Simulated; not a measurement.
# RbAl2: one candidate of a structure search

The task: take a trial cell of RbAl2 to zero force and stress.

Program: an electronic-structure code. Level of theory: DFT PBE, scalar-relativistic, plane waves, PAW. These are calculated values, not measurements.

### 1 Starting point

The structure is hexagonal, space group P6/mmm (No. 191). Conventional cell: a = 5.058 Å, b = 5.058 Å, c = 3.142 Å, α = 90.00°, β = 90.00°, γ = 120.00°. Around Rb (site symmetry 6/mmm) lie 2 Rb at 3.14 Å and 12 Al at 3.32 Å. Al (site symmetry -6m2) has 5 Al at 2.92 to 3.14 Å and 6 Rb at 3.32 Å as nearest neighbours.

Structure file:

```
Rb Al
1.0
     5.05824    0.00000    0.00000
    -2.52912    4.38057    0.00000
     0.00000    0.00000    3.14246
Rb Al
1 2
Direct
  0.00000 0.00000 0.00000
  0.33333 0.66667 0.50000
  0.66667 0.33333 0.50000
```

The cell is invented: species swapped into a database cell of CeCd2 (P6/mmm, No. 191), with Rb on the Ce sites and Al on the Cd sites. Its size is a rough estimate.

### 2 A first look at the guess

input.yaml reads:

```yaml
crystal:
  lattice:
    - [5.05824181, 0.0, 0.0]
    - [-2.52912091, 4.38056591, 0.0]
    - [0.0, 0.0, 3.14245704]
  atoms:
    - { symbol: Rb, position: [0.0, 0.0, 0.0] }
    - { symbol: Al, position: [0.33333333, 0.66666667, 0.5] }
    - { symbol: Al, position: [0.66666667, 0.33333333, 0.5] }
basis:
  ecutwfc: 420
kpoints:
  mp_grid: { grid: [6, 6, 6] }
hamiltonian:
  xc: pbe
scf:
  occupations: { method: gaussian, width: 0.1 }
  lower_state_search: "off"
output:
  forces: true
  stress: true
  eigenvalues: true
```

On the command line:

```sh
dft run input.yaml --threads 1 --pin off --max-ram 2048MiB --backend cpu --events-out ev --progress --plain --runs-dir out
```

Log (excerpt; [...] marks lines left out):

```text
Warning: RAYON_NUM_THREADS=1 ignored (pool sized by the plan → 1); use --threads N
[...]
Pseudopotentials: kind: paw
Pseudopotential: Rb, paw, valence charge 9, recommended cutoff 420 eV (normal), Rb.paw
Pseudopotential: Al, paw, valence charge 3, recommended cutoff 420 eV (normal), Al.paw
Functional definition: PBE
[...]
Crystal: 3 atoms, lattice volume = 69.630 Å³
Basis set: ecut = 420 eV, 1361 PW (Γ), exchange–correlation on 72×72×48 points (8 copies of the dense FFT grid, shifted against one another)
Bands: 12, of which v1, the nominal top of the filled ones, is band 8 counted from 1 (7 counted from 0)
Symmetry: 24 space group operations
Space group: P6/mmm (ITA 191), of the structure as read, at distance tolerance 4.1e-5 Å
[...]
SCF converged after 7 iterations
Free energy (F): -4340.747431 eV
[...]
E sigma→0 (E₀):  -4340.740276 eV
Entropy (-TS):   -0.014310 eV (-4.770 meV/atom)
Fermi energy:    6.986492 eV
[...]
--- Forces (eV/Å), atoms counted from 1 ---
  atom   1  Rb     0.00000000     0.00000000     0.00000000
  atom   2  Al     0.00000000    -0.00000000     0.00000000
  atom   3  Al     0.00000000     0.00000000    -0.00000000
[...]
--- Stress (GPa, compression-positive) ---
        4.644493       0.000000       0.000000
        0.000000       4.644493       0.000000
        0.000000       0.000000       7.320467
  P = ⅓ Tr σ = 5.5365 GPa (55.365 kbar)
--- Band table (eV; the first three rows and the last of 28) ---
  k-point 0: bands = ["-20.4889", "-4.7726", "-4.7726", "-3.5261", "-0.5919", "5.2591", "5.2965", "5.2965", "9.8442", "10.0855", "10.0855", "13.1263"]
[...]
```

Run time: 1.5 s. Hardware: 1 thread of Arm Neoverse V2, shared host; peak memory 0.3 GiB.

The probe gives pressure 5.5 GPa, largest force 0.00 eV/Å, gap on this mesh none (metal). A guess like this is first relaxed loosely on the coarse mesh.

### 3 A loose first relaxation

Changes to input.yaml since step 2:

```diff
@@ -22 +22,6 @@
   eigenvalues: true
+relax:
+  adjacent_minimum: "off"
+  f_tol: 0.04
+  max_steps: 70
+  cell: { stress_tol: 0.4 }
```

On the command line:

```sh
dft run input.yaml --threads 1 --pin off --max-ram 2048MiB --backend cpu --events-out ev --progress --plain --runs-dir out
```

Log:

```text
Warning: RAYON_NUM_THREADS=1 ignored (pool sized by the plan → 1); use --threads N
Engine: dft, aarch64-unknown-linux-gnu
[... 4 set-up lines as earlier in the session ...]
  parameter kappa = 0.804
  parameter beta = 0.06672455060314922
  exchange = pbe_x(kappa = kappa, mu = beta*pi^2/3)
  correlation = pbe_c(beta = beta)
Crystal: 3 atoms, lattice volume = 69.630 Å³
Basis set: ecut = 420 eV, 1361 PW (Γ), exchange–correlation on 72×72×48 points (8 copies of the dense FFT grid, shifted against one another)
Bands: 12, of which v1, the nominal top of the filled ones, is band 8 counted from 1 (7 counted from 0)
[... 2 set-up lines as earlier in the session ...]
k-points: 28 of 216
Non-local potential: Rb, projectors of the file, l = 0: 3, l = 1: 2, l = 2: 2
Non-local potential: Al, projectors of the file, l = 0: 2, l = 1: 2, l = 2: 1
PAW form: soft (Blöchl's): semilocal exchange-correlation on the pseudo side does not see the compensation charge
PAW one-centre angular grid: Rb, 110 points (default); XC on 64 Gauss nodes
PAW one-centre angular grid: Al, 110 points (default); XC on 64 Gauss nodes
Initial density: superposition of atomic densities (neutral atoms: chi_scale 0, normalization atom), corrected by the library's trained network
Initial wavefunctions: pseudopotential atomic-orbital guess
Functional: x = pbe(κ = 0.804, μ = 0.2195149727645171), c = pbe(β = 0.06672455060314922)
SCF iter   1: F=—  HF=-4340.747499 eV  |F-HF|=—  |Δ(HF+E_count)|=         —  Δρ=9.71e-4  dr2=1.07e-3  ethr=1.77e-3  ⟨swp⟩=6.6  Hψ=2361  notcnv=0
preconditioner: auto → none  [metal: Δε(μ)=0.015 eV  Ē_g=10.010 eV  σ=0.100 eV  W_gap=0.09  n_scr=8 (ndim 8)  ℏωp=16.0 eV  f_vac=0.000  D(μ)=2.87/eV (n_scr^D=26)  sad-step TF]
SCF iter   2: F=—  HF=-4340.747548 eV  |F-HF|=—  |Δ(HF+E_count)|=   4.94e-5  Δρ=6.77e-4  dr2=6.03e-4  ethr=7.10e-6  ⟨swp⟩=2.3  Hψ=759  notcnv=0
SCF iter   3: F=—  HF=-4340.747472 eV  |F-HF|=—  |Δ(HF+E_count)|=   7.64e-5  Δρ=2.73e-4  dr2=4.33e-5  ethr=4.02e-6  ⟨swp⟩=2.6  Hψ=514  notcnv=0
SCF iter   4: F=—  HF=-4340.747434 eV  |F-HF|=—  |Δ(HF+E_count)|=   3.80e-5  Δρ=1.30e-4  dr2=7.43e-6  ethr=2.89e-7  ⟨swp⟩=2.6  Hψ=530  notcnv=0
SCF iter   5: F=—  HF=-4340.747431 eV  |F-HF|=—  |Δ(HF+E_count)|=   2.74e-6  Δρ=2.63e-5  dr2=5.29e-7  ethr=4.95e-8  ⟨swp⟩=2.4  Hψ=483  notcnv=0
SCF iter   6: F=—  HF=-4340.747431 eV  |F-HF|=—  |Δ(HF+E_count)|=   1.33e-7  Δρ=1.53e-5  dr2=1.34e-7  ethr=6.67e-10  ⟨swp⟩=6.8  Hψ=1854  notcnv=0
SCF iter   7: F=-4340.747431 eV  HF=-4340.747431 eV  |F-HF|=5.53e-9  |Δ(HF+E_count)|=   5.39e-8  Δρ=4.23e-6  dr2=9.27e-9  ethr=6.67e-10  ⟨swp⟩=4.0  Hψ=1091  notcnv=0
SCF 1 converged in 7 iterations: F = -4340.747431 eV  dr2 = 9.27e-9
relax step   1: F+E_penalty+E_count = -4340.74743106 eV  Δ(F+E_penalty+E_count) = +0.000e0 eV  max|allowed force component| = 1.696e-17 eV/Å  Δτ_max = 0.0000 Å  P = +5.536 GPa  Ω = 69.630 Å³  (7 SCF iters, dr2 threshold 1.00e-7 eV, accepted)
Crystal: 3 atoms, lattice volume = 76.624 Å³
Basis set: ecut = 420 eV, 1493 PW (Γ), exchange–correlation on 72×72×48 points (8 copies of the dense FFT grid, shifted against one another)
Initial density: handed on by an earlier stage of this run
Initial wavefunctions: those handed on with the density
iter 1 solved again at ethr=3.87e-5 eV; its pass at ethr=3.10e-3 eV (dr2=5.80e-3 eV) is discarded
SCF iter   1: F=—  HF=-4340.924679 eV  |F-HF|=—  |Δ(HF+E_count)|=         —  Δρ=2.08e-3  dr2=6.02e-3  ethr=3.87e-5  ⟨swp⟩=2.2  Hψ=2691  notcnv=0
preconditioner: auto → none  [metal: Δε(μ)=0.085 eV  Ē_g=9.806 eV  σ=0.100 eV  W_gap=0.40  n_scr=8 (ndim 8)  ℏωp=15.3 eV  f_vac=0.000  D(μ)=2.29/eV (n_scr^D=8)]
SCF iter   2: F=—  HF=-4340.922200 eV  |F-HF|=—  |Δ(HF+E_count)|=   2.48e-3  Δρ=7.30e-4  dr2=4.53e-4  ethr=3.87e-5  ⟨swp⟩=2.1  Hψ=515  notcnv=0
SCF iter   3: F=—  HF=-4340.922034 eV  |F-HF|=—  |Δ(HF+E_count)|=   1.65e-4  Δρ=2.53e-4  dr2=5.24e-5  ethr=3.02e-6  ⟨swp⟩=1.0  Hψ=336  notcnv=0
SCF iter   4: F=—  HF=-4340.921957 eV  |F-HF|=—  |Δ(HF+E_count)|=   7.71e-5  Δρ=2.10e-5  dr2=1.65e-7  ethr=2.00e-9  ⟨swp⟩=6.4  Hψ=2202  notcnv=0
SCF iter   5: F=-4340.921957 eV  HF=-4340.921957 eV  |F-HF|=7.52e-9  |Δ(HF+E_count)|=   1.20e-9  Δρ=4.84e-6  dr2=1.19e-8  ethr=1.10e-9  ⟨swp⟩=3.1  Hψ=1349  notcnv=0
SCF 2 converged in 5 iterations: F = -4340.921957 eV  dr2 = 1.19e-8
relax step   2: F+E_penalty+E_count = -4340.92195732 eV  Δ(F+E_penalty+E_count) = -1.745e-1 eV  max|allowed force component| = 6.322e-17 eV/Å  Δτ_max = 0.0000 Å  P = +1.838 GPa  Ω = 76.624 Å³  energy of the carried Pulay correction = -1.049e-3 eV  (5 SCF iters, dr2 threshold 3.00e-7 eV, accepted)
Crystal: 3 atoms, lattice volume = 80.420 Å³
Basis set: ecut = 420 eV, 1601 PW (Γ), exchange–correlation on 72×72×48 points (8 copies of the dense FFT grid, shifted against one another)
iter 1 solved again at ethr=2.12e-5 eV; its pass at ethr=3.10e-3 eV (dr2=3.17e-3 eV) is discarded
SCF iter   1: F=—  HF=-4340.990365 eV  |F-HF|=—  |Δ(HF+E_count)|=         —  Δρ=1.46e-3  dr2=3.27e-3  ethr=2.12e-5  ⟨swp⟩=2.1  Hψ=2779  notcnv=0
preconditioner: auto → none  [metal: Δε(μ)=0.011 eV  Ē_g=9.599 eV  σ=0.100 eV  W_gap=0.06  n_scr=8 (ndim 8)  ℏωp=14.9 eV  f_vac=0.000  D(μ)=2.55/eV (n_scr^D=20)]
SCF iter   2: F=—  HF=-4340.989349 eV  |F-HF|=—  |Δ(HF+E_count)|=   1.02e-3  Δρ=4.33e-4  dr2=2.21e-4  ethr=2.12e-5  ⟨swp⟩=2.0  Hψ=514  notcnv=0
SCF iter   3: F=—  HF=-4340.989283 eV  |F-HF|=—  |Δ(HF+E_count)|=   6.53e-5  Δρ=1.08e-4  dr2=9.72e-6  ethr=1.48e-6  ⟨swp⟩=1.4  Hψ=374  notcnv=0
SCF iter   4: F=—  HF=-4340.989283 eV  |F-HF|=—  |Δ(HF+E_count)|=   3.73e-8  Δρ=2.81e-5  dr2=3.82e-7  ethr=6.48e-8  ⟨swp⟩=2.1  Hψ=553  notcnv=0
SCF iter   5: F=-4340.989284 eV  HF=-4340.989284 eV  |F-HF|=1.74e-9  |Δ(HF+E_count)|=   3.35e-8  Δρ=3.70e-6  dr2=6.60e-9  ethr=2.00e-9  ⟨swp⟩=5.1  Hψ=1614  notcnv=0
SCF 3 converged in 5 iterations: F = -4340.989284 eV  dr2 = 6.60e-9
relax step   3: F+E_penalty+E_count = -4340.98928353 eV  Δ(F+E_penalty+E_count) = -6.733e-2 eV  max|allowed force component| = 7.093e-17 eV/Å  Δτ_max = 0.0000 Å  P = +0.775 GPa  Ω = 80.420 Å³  energy of the carried Pulay correction = -1.518e-3 eV  (5 SCF iters, dr2 threshold 3.00e-7 eV, accepted)
[... from here on, the SCF cycles and remarks between the steps are left out ...]
relax step   4: F+E_penalty+E_count = -4341.03789389 eV  Δ(F+E_penalty+E_count) = -4.861e-2 eV  max|allowed force component| = 7.710e-17 eV/Å  Δτ_max = 0.0000 Å  P = +0.766 GPa  Ω = 81.927 Å³  energy of the carried Pulay correction = -1.616e-3 eV  (5 SCF iters, dr2 threshold 3.00e-7 eV, accepted)
relax step   5: F+E_penalty+E_count = -4341.07174682 eV  Δ(F+E_penalty+E_count) = -3.385e-2 eV  max|allowed force component| = 9.869e-17 eV/Å  Δτ_max = 0.0000 Å  P = +0.514 GPa  Ω = 84.198 Å³  energy of the carried Pulay correction = -1.823e-3 eV  (4 SCF iters, dr2 threshold 3.00e-7 eV, accepted)
relax step   6: F+E_penalty+E_count = -4341.09696601 eV  Δ(F+E_penalty+E_count) = -2.522e-2 eV  max|allowed force component| = 9.714e-17 eV/Å  Δτ_max = 0.0000 Å  P = +0.248 GPa  Ω = 86.672 Å³  energy of the carried Pulay correction = -2.042e-3 eV  (4 SCF iters, dr2 threshold 3.00e-7 eV, accepted)
relax step   7: F+E_penalty+E_count = -4341.11714807 eV  Δ(F+E_penalty+E_count) = -2.018e-2 eV  max|allowed force component| = 4.318e-17 eV/Å  Δτ_max = 0.0000 Å  P = +0.202 GPa  Ω = 88.490 Å³  energy of the carried Pulay correction = -2.162e-3 eV  (4 SCF iters, dr2 threshold 3.00e-7 eV, accepted)
relax step   8: F+E_penalty+E_count = -4341.13388217 eV  Δ(F+E_penalty+E_count) = -1.673e-2 eV  max|allowed force component| = 5.705e-17 eV/Å  Δτ_max = 0.0000 Å  P = +0.057 GPa  Ω = 90.234 Å³  energy of the carried Pulay correction = -2.265e-3 eV  (4 SCF iters, dr2 threshold 3.00e-7 eV, accepted)
relax step   9: F+E_penalty+E_count = -4341.15877088 eV  Δ(F+E_penalty+E_count) = -2.489e-2 eV  max|allowed force component| = 8.018e-17 eV/Å  Δτ_max = 0.0000 Å  P = +0.092 GPa  Ω = 91.282 Å³  energy of the carried Pulay correction = -2.269e-3 eV  (4 SCF iters, dr2 threshold 3.00e-7 eV, accepted)
relax step  10: F+E_penalty+E_count = -4341.18401038 eV  Δ(F+E_penalty+E_count) = -2.524e-2 eV  max|allowed force component| = 1.110e-16 eV/Å  Δτ_max = 0.0000 Å  P = +0.288 GPa  Ω = 92.036 Å³  energy of the carried Pulay correction = -2.231e-3 eV  (4 SCF iters, dr2 threshold 3.00e-7 eV, accepted)
relax step  11: F+E_penalty+E_count = -4341.19902121 eV  Δ(F+E_penalty+E_count) = -1.501e-2 eV  max|allowed force component| = 1.357e-16 eV/Å  Δτ_max = 0.0000 Å  P = -0.035 GPa  Ω = 94.182 Å³  energy of the carried Pulay correction = -2.363e-3 eV  (4 SCF iters, dr2 threshold 3.00e-7 eV, accepted)
relax step  12: F+E_penalty+E_count = -4341.21130079 eV  Δ(F+E_penalty+E_count) = -1.228e-2 eV  max|allowed force component| = 1.372e-16 eV/Å  Δτ_max = 0.0000 Å  P = +0.332 GPa  Ω = 94.204 Å³  energy of the carried Pulay correction = -2.224e-3 eV  (5 SCF iters, dr2 threshold 3.00e-7 eV, accepted)
relax step  13: F+E_penalty+E_count = -4341.21650284 eV  Δ(F+E_penalty+E_count) = -5.202e-3 eV  max|allowed force component| = 7.093e-17 eV/Å  Δτ_max = 0.0000 Å  P = -0.080 GPa  Ω = 96.230 Å³  energy of the carried Pulay correction = -2.333e-3 eV  (5 SCF iters, dr2 threshold 3.00e-7 eV, accepted)
relax step  14: F+E_penalty+E_count = -4341.39532297 eV  Δ(F+E_penalty+E_count) = -1.788e-1 eV  max|allowed force component| = 7.093e-17 eV/Å  Δτ_max = 0.0000 Å  P = +0.741 GPa  Ω = 96.230 Å³  stress off target by 2.47e0 GPa  SCF on the basis re-selected at this cell (its energy is not comparable with the rows above)  (6 SCF iters)
relax step  15: F+E_penalty+E_count = -4341.44276785 eV  Δ(F+E_penalty+E_count) = -4.744e-2 eV  max|allowed force component| = 1.634e-16 eV/Å  Δτ_max = 0.0000 Å  P = +0.776 GPa  Ω = 97.509 Å³  energy of the carried Pulay correction = -8.810e-5 eV  (5 SCF iters, dr2 threshold 3.00e-7 eV, accepted)
relax step  16: F+E_penalty+E_count = -4341.49085042 eV  Δ(F+E_penalty+E_count) = -4.808e-2 eV  max|allowed force component| = 1.357e-16 eV/Å  Δτ_max = 0.0000 Å  P = +0.649 GPa  Ω = 98.995 Å³  energy of the carried Pulay correction = -2.293e-4 eV  (5 SCF iters, dr2 threshold 3.00e-7 eV, accepted)
relax step  17: F+E_penalty+E_count = -4341.53389201 eV  Δ(F+E_penalty+E_count) = -4.304e-2 eV  max|allowed force component| = 1.480e-16 eV/Å  Δτ_max = 0.0000 Å  P = +0.793 GPa  Ω = 99.620 Å³  energy of the carried Pulay correction = -2.456e-4 eV  (5 SCF iters, dr2 threshold 3.00e-7 eV, accepted)
relax step  18: F+E_penalty+E_count = -4341.56313824 eV  Δ(F+E_penalty+E_count) = -2.925e-2 eV  max|allowed force component| = 8.635e-17 eV/Å  Δτ_max = 0.0000 Å  P = +0.363 GPa  Ω = 102.257 Å³  energy of the carried Pulay correction = -6.554e-4 eV  (4 SCF iters, dr2 threshold 3.00e-7 eV, accepted)
relax step  19: F+E_penalty+E_count = -4341.57759740 eV  Δ(F+E_penalty+E_count) = -1.446e-2 eV  max|allowed force component| = 1.203e-16 eV/Å  Δτ_max = 0.0000 Å  P = +0.259 GPa  Ω = 103.916 Å³  energy of the carried Pulay correction = -9.327e-4 eV  (4 SCF iters, dr2 threshold 3.00e-7 eV, accepted)
relax step  20: F+E_penalty+E_count = -4341.57994668 eV  Δ(F+E_penalty+E_count) = -2.349e-3 eV  max|allowed force component| = 7.093e-17 eV/Å  Δτ_max = 0.0000 Å  P = +0.003 GPa  Ω = 105.569 Å³  energy of the carried Pulay correction = -1.294e-3 eV  (4 SCF iters, dr2 threshold 3.00e-7 eV, accepted)
Basis set: ecut = 420 eV, 2101 PW (Γ), exchange–correlation on 64×64×80 points (8 copies of the dense FFT grid, shifted against one another)
iter 1 solved again at ethr=1.09e-7 eV; its pass at ethr=3.10e-3 eV (dr2=1.63e-5 eV) is discarded
SCF iter   1: F=—  HF=-4341.586055 eV  |F-HF|=—  |Δ(HF+E_count)|=         —  Δρ=1.24e-4  dr2=2.72e-6  ethr=1.09e-7  ⟨swp⟩=3.7  Hψ=3598  notcnv=0
preconditioner: auto → Resta (q_TF=auto, 1.971 Å⁻¹)  ε∞=2.8  [insulator: Δε(μ)=0.135 eV  Ē_g=9.633 eV  σ=0.100 eV  W_gap=0.65  n_scr=20 (ndim 8)  ℏωp=13.0 eV  f_vac=0.000  D(μ)=2.30/eV (n_scr^D=20)  ε∞_Penn≈2.8]
SCF iter   2: F=—  HF=-4341.586198 eV  |F-HF|=—  |Δ(HF+E_count)|=   1.44e-4  Δρ=6.58e-5  dr2=6.80e-7  ethr=1.81e-8  ⟨swp⟩=2.2  Hψ=510  notcnv=0
SCF iter   3: F=—  HF=-4341.586226 eV  |F-HF|=—  |Δ(HF+E_count)|=   2.78e-5  Δρ=4.11e-6  dr2=6.13e-9  ethr=4.53e-9  ⟨swp⟩=2.0  Hψ=516  notcnv=0
SCF iter   4: F=-4341.586226 eV  HF=-4341.586226 eV  |F-HF|=1.02e-9  |Δ(HF+E_count)|=   1.23e-7  Δρ=7.47e-7  dr2=6.97e-10  ethr=1.28e-11  ⟨swp⟩=7.2  Hψ=1896  notcnv=0
SCF 21 converged in 4 iterations: F = -4341.586226 eV  dr2 = 6.97e-10
relax step  21: F+E_penalty+E_count = -4341.58622630 eV  Δ(F+E_penalty+E_count) = -6.280e-3 eV  max|allowed force component| = 5.243e-17 eV/Å  Δτ_max = 0.0000 Å  P = +0.033 GPa  Ω = 105.569 Å³  stress off target by 2.01e-1 GPa  SCF on the basis re-selected at this cell (its energy is not comparable with the rows above)  (4 SCF iters)
basis re-selected at this cell: Δ(F+E_penalty+E_count) = -6.280e-3 eV, ΔP = +0.030 GPa vs the last step (what re-selecting the basis moved, of the pressure what is left beyond the Pulay correction that the steps carried, after the strain that the cell walked since its last selection, with what the two solves' SCF thresholds leave and, on support functions, any second-order correction that the steps lacked; it is no measure of the basis error at this ecutwfc). The dense FFT grid was sized anew with the basis: this SCF ran on 32×32×40 points, the steps before it on 32×32×36, so part of this shift can come from that change (see relax.cell in the input reference). This SCF's stress stands 2.01e-1 GPa from its target on what of the cell is left free (relax.cell.stress_tol is 4.00e-1 GPa) and its largest allowed force component is 5.24e-17 eV/Å (relax.f_tol is 4.00e-2 eV/Å): within both
SCF converged after 4 iterations
Free energy (F): -4341.586226 eV
Harris-Foulkes:  -4341.586226 eV  (|F-HF|=1.02e-9)
Internal energy: -4341.574711 eV  (E = F + TS)
E sigma→0 (E₀):  -4341.580469 eV
Entropy (-TS):   -0.011515 eV (-3.838 meV/atom)
Fermi energy:    3.475289 eV
--- Per-component energies (eV) ---
  E_band       = -90.541675
  E_kinetic    = 232.614692
  E_local      = -622.273732  (includes V_loc(G=0)·N_el)
  E_nonlocal   = 195.263028
  E_hartree    = 169.142543
  E_xc         = -206.470747
  E_vxc        = -190.008283  (∫ρ·V_xc dr)
  E_paw        = -3552.804484  (= ΣΔE_a)
  E_vpaw       = -44.422480  (= ΣTr[D̂ρ^β])
  E_aug_tail   = -0.000005  (compensation charges beyond the density's cutoff)
  E_ewald      = -557.046005
  E_smearing   = -0.011515  (= −TS)
  E_closure    = 0.000000  (closes the sum)
  Σ components = -4341.586226   (vs F -4341.586226, Δ=0.00e0)
--- Forces (eV/Å), atoms counted from 1 ---
  atom   1  Rb     0.00000000    -0.00000000     0.00000000
  atom   2  Al     0.00000000     0.00000000     0.00000000
  atom   3  Al    -0.00000000    -0.00000000    -0.00000000
  max |Σ_I F_I| component: 9.25e-18 eV/Å
--- Stress (GPa, compression-positive) ---
       -0.051425      -0.000000       0.000000
       -0.000000      -0.051425       0.000000
        0.000000       0.000000       0.200845
  P = ⅓ Tr σ = 0.0327 GPa (0.327 kbar)
--- Band table (eV; the first three rows and the last of 28) ---
  k-point 0: bands = ["-23.9290", "-8.0169", "-7.9942", "-7.9942", "-3.3025", "2.8374", "4.1758", "4.1758", "4.4546", "5.6708", "7.1344", "7.1344"]
  k-point 1: bands = ["-23.9289", "-8.0298", "-7.9939", "-7.9939", "-3.2294", "2.3005", "4.2066", "4.2066", "5.1775", "5.7169", "6.9816", "6.9816"]
  k-point 2: bands = ["-23.9288", "-8.0552", "-7.9932", "-7.9932", "-3.0732", "1.6273", "4.2723", "4.2723", "5.8190", "6.4126", "6.7419", "6.7419"]
  k-point 27: bands = ["-23.9165", "-8.1399", "-8.1399", "-7.9868", "-0.8483", "-0.8483", "1.9156", "4.0004", "4.0004", "6.5928", "9.2267", "9.2267"]
--- Relaxed structure (19 steps of the walk, 19 accepted, 2 SCFs on fresh bases) ---
  F+E_penalty+E_count = -4341.58622630 eV   max|allowed force component| = 5.243e-17 eV/Å   (the final SCF, on the basis selected at the relaxed cell)
  cell:  # Å, volume = 105.5686 Å³
    - [4.569444059721284, 2.607793209048836e-9, -4.0660233214649295e-26]
    - [-2.284722032119057, 3.9572546355866334, -6.170078551899043e-17]
    - [-1.225920207176452e-33, -4.426187665358478e-17, 5.838178247826113]
  atoms:
    - { symbol: Rb, position: [-1.8577064284755357e-34, 1.3189596873575332e-34, 3.351654214934864e-36] }
    - { symbol: Al, position: [0.3333333333333333, 0.6666666666666666, 0.49999999999999994] }
    - { symbol: Al, position: [0.6666666666666666, 0.3333333333333333, 0.49999999999999994] }
```

Wall time 34 s (1 thread of Arm Neoverse V2, shared host); peak memory 0.35 GiB.

Relaxation path:

```
step  energy from step 1 (eV/cell)  largest force component (eV/Å)  pressure (GPa)  volume (Å³)
   1                        0.0000                          0.0000            5.54        69.63
   2                       -0.1745                          0.0000            1.84        76.62
   3                       -0.2419                          0.0000            0.77        80.42
   4                       -0.2905                          0.0000            0.77        81.93
   5                       -0.3243                          0.0000            0.51        84.20
   6                       -0.3495                          0.0000            0.25        86.67
   7                       -0.3697                          0.0000            0.20        88.49
   8                       -0.3865                          0.0000            0.06        90.23
   9                       -0.4113                          0.0000            0.09        91.28
  10                       -0.4366                          0.0000            0.29        92.04
  11                       -0.4516                          0.0000           -0.04        94.18
  12                       -0.4639                          0.0000            0.33        94.20
  13                       -0.4691                          0.0000           -0.08        96.23
  14                       -0.6479                          0.0000            0.74        96.23
  15                       -0.6953                          0.0000            0.78        97.51
  16                       -0.7434                          0.0000            0.65        98.99
  17                       -0.7865                          0.0000            0.79        99.62
  18                       -0.8157                          0.0000            0.36       102.26
  19                       -0.8302                          0.0000            0.26       103.92
  20                       -0.8325                          0.0000            0.00       105.57
  21                       -0.8388                          0.0000            0.03       105.57
```

Step 1 is the start. Steps 14, 21 each repeat the geometry before them on a plane-wave basis chosen anew, so the energy can jump there without any move.

|  | before | after | change |
| --- | --- | --- | --- |
| a (Å) | 5.058 | 4.569 | -9.7 % |
| b (Å) | 5.058 | 4.569 | -9.7 % |
| c (Å) | 3.142 | 5.838 | +85.8 % |
| volume (Å³/atom) | 23.21 | 35.19 | +51.6 % |
| shortest distance (Å) | 2.920 | 2.638 | -9.7 % |
| space group (0.01 Å) | P6/mmm | P6/mmm | same |

Forces and stress were held to the start's 24 operations: a distortion of lower symmetry was not tested.

[end of part 1 of 2]
